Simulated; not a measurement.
# GaGeH7Si: a spread of methods and bases

How do the results and run time of GaGeH7Si respond when the settings are drawn wide?

Program: an electronic-structure code, Gaussian basis. Level of theory: the settings change from run to run. These are calculated values, not measurements.

## (1) The molecule

An earlier PBE0-D4 in a triple-zeta def2 set relaxation fixed the geometry.

SMILES `[SiH3][GeH2][GaH2]`, 10 atoms, charge 0, spin multiplicity 1.

Atoms are counted from 1 here; the program's logs count them from 0.

Bond lengths: Si1–Ge2 2.384 Å, Si1–H4 1.487 Å, Si1–H5 1.488 Å, Si1–H6 1.488 Å, Ge2–Ga3 2.438 Å, Ge2–H7 1.542 Å, Ge2–H8 1.542 Å, Ga3–H9 1.572 Å, Ga3–H10 1.571 Å. Angles: Ge2–Si1–H4 111.4°, Ge2–Si1–H5 109.9°, Ge2–Si1–H6 109.8°, H4–Si1–H5 108.7°, H4–Si1–H6 108.7°, H5–Si1–H6 108.2°, Si1–Ge2–Ga3 110.3°, Si1–Ge2–H7 107.6°, Si1–Ge2–H8 107.5°, Ga3–Ge2–H7 112.0°, Ga3–Ge2–H8 111.9°, H7–Ge2–H8 107.3°, Ge2–Ga3–H9 120.2°, Ge2–Ga3–H10 120.3°, H9–Ga3–H10 119.5°.

## (2) CCSD(T)/def2-SVPD

Options: charge -1, multiplicity 2, restricted open-shell orbitals, a grid of angular degree 23.

File in.yaml:

```yaml
crystal:
  periodic: [false, false, false]
  atoms:
    - {symbol: Si, position_ang: [-1.404444, 0.834167, -0.770443]}
    - {symbol: Ge, position_ang: [0.070087, -0.957793, -0.224600]}
    - {symbol: Ga, position_ang: [1.834712, -0.178917, 1.266651]}
    - {symbol: H, position_ang: [-2.487889, 0.387060, -1.685609]}
    - {symbol: H, position_ang: [-0.645233, 1.930797, -1.429822]}
    - {symbol: H, position_ang: [-2.021260, 1.375544, 0.470637]}
    - {symbol: H, position_ang: [0.636426, -1.514439, -1.546609]}
    - {symbol: H, position_ang: [-0.775118, -2.075909, 0.418788]}
    - {symbol: H, position_ang: [1.626040, -0.211023, 2.823941]}
    - {symbol: H, position_ang: [3.166690, 0.410511, 0.677055]}
basis:
  gaussian: {orbitals: def2-SVPD, final_grid: {core_spheres: 8, valence_spheres: 7, degree: 23}}
total_charge: -1
magnetization: {spin_polarized: false, initial_magnetization: 1}
hamiltonian: {xc: {name: HF}}
correlation: {method: ccsd_t}
```

Started as:

```sh
dft run in.yaml --threads 2 --pin off --events-out ev --progress --plain --max-ram 31744MiB --backend cuda --devices 0, --max-vram 18GiB
```

The log of the run (excerpt; [...] marks lines left out):

```text
Functional definition: HF
  name "HF"
  cite "Fock, Z. Phys. 61, 126 (1930) doi:10.1007/BF01340294"
  parent pbe
[...]
1517 factors; integrals over basis functions are off by at most 1.3e-3 eV
[...]
mean field -116764.22645425 eV, -4291.0061765583 hartree, gradient 2.9e-6 eV, S^2 0.750000; 4 other end points of the search recorded, 0 dependent functions left out
determinant -116764.22645425 eV, -4291.0061765583 hartree, with singles and doubles -116781.38430660 eV, -4291.6367160023 hartree
determinant -116762.75995854 eV, -4290.9522838351 hartree, with singles and doubles -116779.59969905 eV, -4291.5711328845 hartree
determinant -116761.49546909 eV, -4290.9058147047 hartree, with singles and doubles -116778.68186217 eV, -4291.5374030011 hartree
23 core orbitals not correlated: weight in the atoms' cores, before any rotation towards them, 1.000 or more for the frozen orbitals, at most 0.000 for the correlated occupied ones
reference -116764.22645425 eV, -4291.0061765583 hartree; 20, 19 occupied and 113, 114 virtual orbitals, 1517 factors
second order -16.09556627 eV of doubles, -0.04024068 eV of singles
cycle   1  -17.09137912 eV  change   -3.9e-1 eV  update   3.0e-2
[...]
cycle   9  -17.11437625 eV  change    2.1e-5 eV  update   2.7e-5
perturbative correction -0.57102007 eV, -0.0209846007 hartree
Total energy: -116781.91185057 eV, -4291.6561028855 hartree
```

It took 12 s on 1 × H100 (card shared with other runs) with 2 threads of AMD EPYC 7R13, shared host; peak host memory 1.1 GiB.

T1 0.014.

## (3) BLYP/6-31G

Options: atoms shaken by 0.15 Å, density fitting with def2-universal-jkfit, high accuracy.

File in.yaml:

```yaml
crystal:
  periodic: [false, false, false]
  atoms:
    - {symbol: Si, position_ang: [-1.372474, 0.598169, -0.774861]}
    - {symbol: Ge, position_ang: [0.080238, -0.779914, 0.043096]}
    - {symbol: Ga, position_ang: [1.666894, 0.067110, 1.266903]}
    - {symbol: H, position_ang: [-2.449715, 0.437107, -1.694429]}
    - {symbol: H, position_ang: [-0.483687, 1.977781, -1.387543]}
    - {symbol: H, position_ang: [-1.744822, 1.669228, 0.590036]}
    - {symbol: H, position_ang: [0.839326, -1.544537, -1.755144]}
    - {symbol: H, position_ang: [-0.631367, -2.059954, 0.503645]}
    - {symbol: H, position_ang: [1.694209, -0.165710, 2.666035]}
    - {symbol: H, position_ang: [3.309386, 0.448965, 0.545890]}
basis:
  gaussian: {orbitals: 6-31G, fitting: {mean_field: def2-universal-jkfit}}
hamiltonian: {xc: {name: BLYP}}
accuracy: high
output: {forces: true}
```

Started as:

```sh
dft run in.yaml --threads 2 --pin off --events-out ev --progress --plain --max-ram 31744MiB --backend cpu
```

The log of the run (excerpt; [...] marks lines left out):

```text
Functional definition: BLYP
  name "BLYP"
  cite "Becke, Phys. Rev. A 38, 3098 (1988) doi:10.1103/PhysRevA.38.3098"
  cite "Lee, Yang & Parr, Phys. Rev. B 37, 785 (1988) doi:10.1103/PhysRevB.37.785"
[...]
786 factors; integrals over basis functions are off by at most 1.3e-1 eV
[...]
mean field -116866.01292340 eV, -4294.7467603064 hartree, gradient 2.3e-8 eV, S^2 0.000000; 0 other end points of the search recorded, 0 dependent functions left out
[...]
reference -116866.01299344 eV, -4294.7467628801 hartree; 42, 42 occupied and 43, 43 virtual orbitals, 786 factors
Total energy: -116866.01299344 eV, -4294.7467628801 hartree
Atom 0 at    -1.372474     0.598169    -0.774861 Å, force    -0.089951     6.587692     0.847944 eV/Å
Atom 1 at     0.080238    -0.779914     0.043096 Å, force     0.541331    -4.305456    -3.491963 eV/Å
Atom 2 at     1.666894     0.067110     1.266903 Å, force     4.516469     1.279232    -1.419036 eV/Å
Atom 3 at    -2.449715     0.437107    -1.694429 Å, force    -1.269790    -0.444905    -0.826779 eV/Å
Atom 4 at    -0.483687     1.977781    -1.387543 Å, force    -0.909422    -1.907054     0.379444 eV/Å
Atom 5 at    -1.744822     1.669228     0.590036 Å, force    -0.121898    -1.561056    -1.535610 eV/Å
Atom 6 at     0.839326    -1.544537    -1.755144 Å, force    -0.746508     0.885257     2.174286 eV/Å
Atom 7 at    -0.631367    -2.059954     0.503645 Å, force    -0.053375    -0.266231     0.351840 eV/Å
Atom 8 at     1.694209    -0.165710     2.666035 Å, force    -0.040759    -0.131487     2.865921 eV/Å
Atom 9 at     3.309386     0.448965     0.545890 Å, force    -1.826097    -0.135992     0.653953 eV/Å
Dipole moment:    -0.222659    -0.101359     0.264841 e Å
```

Run time: 2.6 s. Hardware: 2 threads of AMD EPYC 7R13, shared host.

Largest force 6.643 eV/Å, dipole 1.73 D.

## (4) B2PLYP/cc-pVTZ-DK

Set apart from the defaults: atoms shaken by 0.03 Å.

File in.yaml:

```yaml
crystal:
  periodic: [false, false, false]
  atoms:
    - {symbol: Si, position_ang: [-1.386797, 0.861374, -0.747898]}
    - {symbol: Ge, position_ang: [0.068169, -0.915187, -0.277544]}
    - {symbol: Ga, position_ang: [1.843584, -0.171985, 1.288737]}
    - {symbol: H, position_ang: [-2.511003, 0.412219, -1.700711]}
    - {symbol: H, position_ang: [-0.557242, 1.950443, -1.441956]}
    - {symbol: H, position_ang: [-2.016109, 1.360512, 0.438246]}
    - {symbol: H, position_ang: [0.591592, -1.530210, -1.576408]}
    - {symbol: H, position_ang: [-0.797269, -2.026990, 0.416017]}
    - {symbol: H, position_ang: [1.593991, -0.226059, 2.863484]}
    - {symbol: H, position_ang: [3.214128, 0.428171, 0.640436]}
basis:
  gaussian: {orbitals: cc-pVTZ-DK}
hamiltonian: {xc: {name: B2PLYP}}
output: {forces: true}
```

The command is unchanged.

The log of the run (excerpt; [...] marks lines left out):

```text
Functional definition: B2PLYP
  name "B2PLYP"
  cite "Grimme, J. Chem. Phys. 124, 034108 (2006) doi:10.1063/1.2148954"
  cite "Becke, Phys. Rev. A 38, 3098 (1988) doi:10.1103/PhysRevA.38.3098"
  cite "Lee, Yang & Parr, Phys. Rev. B 37, 785 (1988) doi:10.1103/PhysRevB.37.785"
[...]
1297 factors; integrals over basis functions are off by at most 1.4e-3 eV
[...]
mean field -117985.22622185 eV, -4335.8770903944 hartree, gradient 7.3e-6 eV, S^2 0.000000; 0 other end points of the search recorded, 0 dependent functions left out
23 core orbitals not correlated: weight in the atoms' cores, before any rotation towards them, 1.000 or more for the frozen orbitals, at most 0.000 for the correlated occupied ones
reference -117985.22642850 eV, -4335.8770979884 hartree; 19, 19 occupied and 176, 176 virtual orbitals, 1297 factors
second order -17.26872783 eV of doubles, -0.00000000 eV of singles
[...]
Relativity: scalar
Atom 0 at    -1.386797     0.861374    -0.747898 Å, force    -0.047145     0.108024    -2.003180 eV/Å
Atom 1 at     0.068169    -0.915187    -0.277544 Å, force     0.071814    -0.689577     0.791631 eV/Å
Atom 2 at     1.843584    -0.171985     1.288737 Å, force     0.364922     0.146066    -0.268870 eV/Å
Atom 3 at    -2.511003     0.412219    -1.700711 Å, force     0.699867     0.305673     0.523845 eV/Å
Atom 4 at    -0.557242     1.950443    -1.441956 Å, force    -0.571235    -0.482538     0.430226 eV/Å
Atom 5 at    -2.016109     1.360512     0.438246 Å, force    -0.303594     0.413483     0.824217 eV/Å
Atom 6 at     0.591592    -1.530210    -1.576408 Å, force     0.027974     0.091945     0.033449 eV/Å
Atom 7 at    -0.797269    -2.026990     0.416017 Å, force     0.338258     0.384827    -0.268951 eV/Å
Atom 8 at     1.593991    -0.226059     2.863484 Å, force     0.152414     0.048902    -0.553174 eV/Å
Atom 9 at     3.214128     0.428171     0.640436 Å, force    -0.733275    -0.326806     0.490807 eV/Å
Dipole moment:     0.049244     0.007173     0.068170 e Å
```

It took 19 s on 2 threads of AMD EPYC 7R13, shared host; peak memory 0.75 GiB.

Largest force 2.007 eV/Å, dipole 0.41 D.

## (5) HSE06/6-31G*

Set apart from the defaults: charge +1, multiplicity 2, finite nuclei.

File in.yaml:

```yaml
crystal:
  periodic: [false, false, false]
  atoms:
    - {symbol: Si, position_ang: [-1.404444, 0.834167, -0.770443]}
    - {symbol: Ge, position_ang: [0.070087, -0.957793, -0.224600]}
    - {symbol: Ga, position_ang: [1.834712, -0.178917, 1.266651]}
    - {symbol: H, position_ang: [-2.487889, 0.387060, -1.685609]}
    - {symbol: H, position_ang: [-0.645233, 1.930797, -1.429822]}
    - {symbol: H, position_ang: [-2.021260, 1.375544, 0.470637]}
    - {symbol: H, position_ang: [0.636426, -1.514439, -1.546609]}
    - {symbol: H, position_ang: [-0.775118, -2.075909, 0.418788]}
    - {symbol: H, position_ang: [1.626040, -0.211023, 2.823941]}
    - {symbol: H, position_ang: [3.166690, 0.410511, 0.677055]}
basis:
  gaussian: {orbitals: "6-31G*", nuclear_model: gaussian}
total_charge: 1
magnetization: {spin_polarized: true, initial_magnetization: 1}
hamiltonian: {xc: {name: HSE06}}
output: {forces: true}
```

Launched as before.

The log of the run:

```text
Functional definition: HSE06
  name "HSE06"
  cite "Heyd, Scuseria & Ernzerhof, J. Chem. Phys. 118, 8207 (2003) doi:10.1063/1.1564060"
  cite "Krukau, Vydrov, Izmaylov & Scuseria, J. Chem. Phys. 125, 224106 (2006) doi:10.1063/1.2404663"
  cite "Heyd & Scuseria, J. Chem. Phys. 120, 7274 (2004) doi:10.1063/1.1668634"
  cite "Ernzerhof & Perdew, J. Chem. Phys. 109, 3313 (1998) doi:10.1063/1.476928"
  cite "Perdew, Burke & Ernzerhof, Phys. Rev. Lett. 77, 3865 (1996) doi:10.1103/PhysRevLett.77.3865"
  parent pbe
  parameter a = 0.25
  parameter omega = 0.11/bohr
  # The whole range is PBE's own exchange, as in plane waves. The composition of these papers is wPBEh.
  exchange = pbe_x - a*pbe_x_sr(omega) + a*exact_x_sr(omega)
  correlation = pbe_c
1010 factors; integrals over basis functions are off by at most 5.7e-4 eV
134 factors; integrals over basis functions are off by at most 3.3e-7 eV
mean field evaluation 1: about -116843.1748 eV, gradient 1.5e1 eV
mean field evaluation 2: about -116842.0037 eV, gradient 2.1e1 eV
mean field evaluation 4: about -116844.5437 eV, gradient 7.4e-1 eV
mean field evaluation 8: about -116844.6037 eV, gradient 9.1e-2 eV
mean field evaluation 16: about -116844.6037 eV, gradient 4.2e-4 eV
mean field evaluation 32: about -116844.3869 eV, gradient 1.5e0 eV
mean field -116844.60372074 eV, -4293.9599866203 hartree, gradient 2.8e-5 eV, S^2 0.755160; 5 other end points of the search recorded, 0 dependent functions left out
the calculation of the forces begins
reference -116844.60377032 eV, -4293.9599884421 hartree; 42, 41 occupied and 61, 62 virtual orbitals, 1010 factors
Total energy: -116844.60377032 eV, -4293.9599884421 hartree
Atom 0 at    -1.404444     0.834167    -0.770443 Å, force    -0.532098     2.012526     0.197566 eV/Å
Atom 1 at     0.070087    -0.957793    -0.224600 Å, force    -1.312058    -1.462253    -1.358452 eV/Å
Atom 2 at     1.834712    -0.178917     1.266651 Å, force     1.504680     1.063137     1.386184 eV/Å
Atom 3 at    -2.487889     0.387060    -1.685609 Å, force     0.221482    -0.644628    -0.028265 eV/Å
Atom 4 at    -0.645233     1.930797    -1.429822 Å, force     0.159575    -0.217183     0.042998 eV/Å
Atom 5 at    -2.021260     1.375544     0.470637 Å, force     0.152806    -0.221287     0.055379 eV/Å
Atom 6 at     0.636426    -1.514439    -1.546609 Å, force     0.294842    -0.019886     0.170012 eV/Å
Atom 7 at    -0.775118    -2.075909     0.418788 Å, force     0.262691    -0.032768     0.213507 eV/Å
Atom 8 at     1.626040    -0.211023     2.823941 Å, force    -0.544461    -0.306763    -0.105818 eV/Å
Atom 9 at     3.166690     0.410511     0.677055 Å, force    -0.207459    -0.170896    -0.573112 eV/Å
Dipole moment:    -0.030692     0.061277    -0.004732 e Å
```

It took 9 s on 2 threads of AMD EPYC 7R13, shared host.

Largest force 2.389 eV/Å, ⟨S²⟩ 0.755.

(Continued in part 2 of 2.)
